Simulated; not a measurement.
# TePb (Fm-3m): comparison of functionals at one structure, by script

Wanted for TePb (Fm-3m): a comparison of functionals at one structure.

Computed with the Python package of the program. The levels of theory stand in the script.

## 1. The structure

Symmetry: Fm-3m, No. 225, cubic system. Conventional cell: a = 6.462 Å, b = 6.462 Å, c = 6.462 Å, α = 90.00°, β = 90.00°, γ = 90.00°. Te (site symmetry m-3m) has 6 Pb at 3.23 Å as nearest neighbours. Pb (site symmetry m-3m) has 6 Te at 3.23 Å as nearest neighbours.

No structure file is read: the coordinates are typed or built in the script.

## 2. The code

The input, tepb.py:

```python
"""One structure of TePb under several functionals."""

import csv

import dft as az
import numpy as np

vectors = np.array([
    [0.0, 3.231, 3.231],
    [3.231, 0.0, 3.231],
    [3.231, 3.231, 0.0],
])
cell = (
    az.Lattice.of(vectors)
    .atom("Te", (0.5, 0.5, 0.5))
    .atom("Pb", (0.0, 0.0, 0.0))
)

setup = (
    cell.calculation()
    .kpoints(6)
    .occupations("fixed")  # no smearing
    .stress()  # GPa
    .band_table()  # levels at the mesh points
)

rows = []
for value in ["pbesol", "lda", "rpbe", "revpbe", "blyp"]:
    report = setup.functional(value).run().report
    rows.append((value, report["free_energy_ev"] / len(report["lattice"]["sites"]), report["n_iterations"], sum(report["stress_gpa"][i][i] for i in range(3)) / 3, report["gap_by_band_count_ev"], report["n_kpoints"]))

with open("xc.csv", "w", newline="") as handle:
    writer = csv.writer(handle)
    writer.writerow(["functional", "F/atom (eV)", "iterations", "P (GPa)", "gap by band count (eV)", "k-points"])
    writer.writerows([round(v, 5) if isinstance(v, float) else v for v in row] for row in rows)
print(open("xc.csv").read())
```

## 3. What the engine is handed

The engine receives this input (first run):

```yaml
crystal:
  lattice:
    - [0.0, 3.231, 3.231]
    - [3.231, 0.0, 3.231]
    - [3.231, 3.231, 0.0]
  atoms:
    - { symbol: Te, position: [0.5, 0.5, 0.5] }
    - { symbol: Pb, position: [0.0, 0.0, 0.0] }
kpoints:
  mp_grid:
    grid: [6, 6, 6]
hamiltonian:
  xc: pbesol
scf:
  occupations:
    method: fixed
output:
  stress: true
  eigenvalues: true
```

## 4. Launch

Run with:

```sh
$ python tepb.py
```

Standard output:

```text
DeckWarning: basis.ecutwfc = 420 eV, auto-derived from the records' recommended cutoffs: set by Te (normal level)
functional,F/atom (eV),iterations,P (GPa),gap by band count (eV),k-points
pbesol,-9328.59504,6,-0.38287,0.66478,16
lda,-9215.12811,6,-1.70407,0.6505,16
rpbe,-9455.64303,6,3.67169,0.79434,16
revpbe,-9452.17119,6,3.24399,0.77646,16
blyp,-9466.32667,6,5.34469,0.8266,16
```

(Warnings from the package without file and line.)

Run time: 7 s. Hardware: 1 thread of Arm Neoverse V2, shared host; peak memory 0.4 GiB.

## 5. Inputs of later runs

The engine's inputs for some of the other runs:

Run 2, against run 1:

```diff
@@ -13 +13 @@
-  xc: pbesol
+  xc: lda
```

Run 3, against run 1:

```diff
@@ -13 +13 @@
-  xc: pbesol
+  xc: rpbe
```

Run 5, against run 1:

```diff
@@ -13 +13 @@
-  xc: pbesol
+  xc: blyp
```

## 6. The engine's runs

One row for each of the 5 runs:

| run | functional | energy (eV/atom) | pressure (GPa) | gap on the mesh (eV) | SCF cycles | CPU time (s) |
| --- | --- | --- | --- | --- | --- | --- |
| 1 | pbesol | -9328.5950 | -0.38 | 0.66 | 6 | 1.1 |
| 2 | lda | -9215.1281 | -1.70 | 0.65 | 6 | 1.1 |
| 3 | rpbe | -9455.6430 | 3.67 | 0.79 | 6 | 1.1 |
| 4 | revpbe | -9452.1712 | 3.24 | 0.78 | 6 | 1.2 |
| 5 | blyp | -9466.3267 | 5.34 | 0.83 | 6 | 1.2 |

Totals under unlike functionals or potentials can't be compared directly.

## 7. Summary of results

| quantity | value |
| --- | --- |
| runs compared | 5 |
| pressure at this cell | -1.7 (lda) to 5.3 GPa (blyp) |
| gap on the mesh | 0.65 (lda) to 0.83 eV (blyp) |

From lowest to highest: LDA (-1.7 GPa), PBEsol (-0.4 GPa), revPBE (3.2 GPa), RPBE (3.7 GPa) and BLYP (5.3 GPa). At a fixed cell a lower pressure usually means a smaller equilibrium volume, so LDA prefers the smallest cell and BLYP the largest. Gaps by band count in the reports: PBEsol 0.66 eV, LDA 0.65 eV, RPBE 0.79 eV, revPBE 0.78 eV and BLYP 0.83 eV. Spin-orbit coupling, left out here, can change this gap by several tenths of an eV, and inverted bands can meet off the mesh. Pressure is positive in compression. Levels are Kohn-Sham eigenvalues on this mesh, without spin-orbit coupling. Total energies of different functionals can't be compared; pressures, moments and gaps at this one structure can.
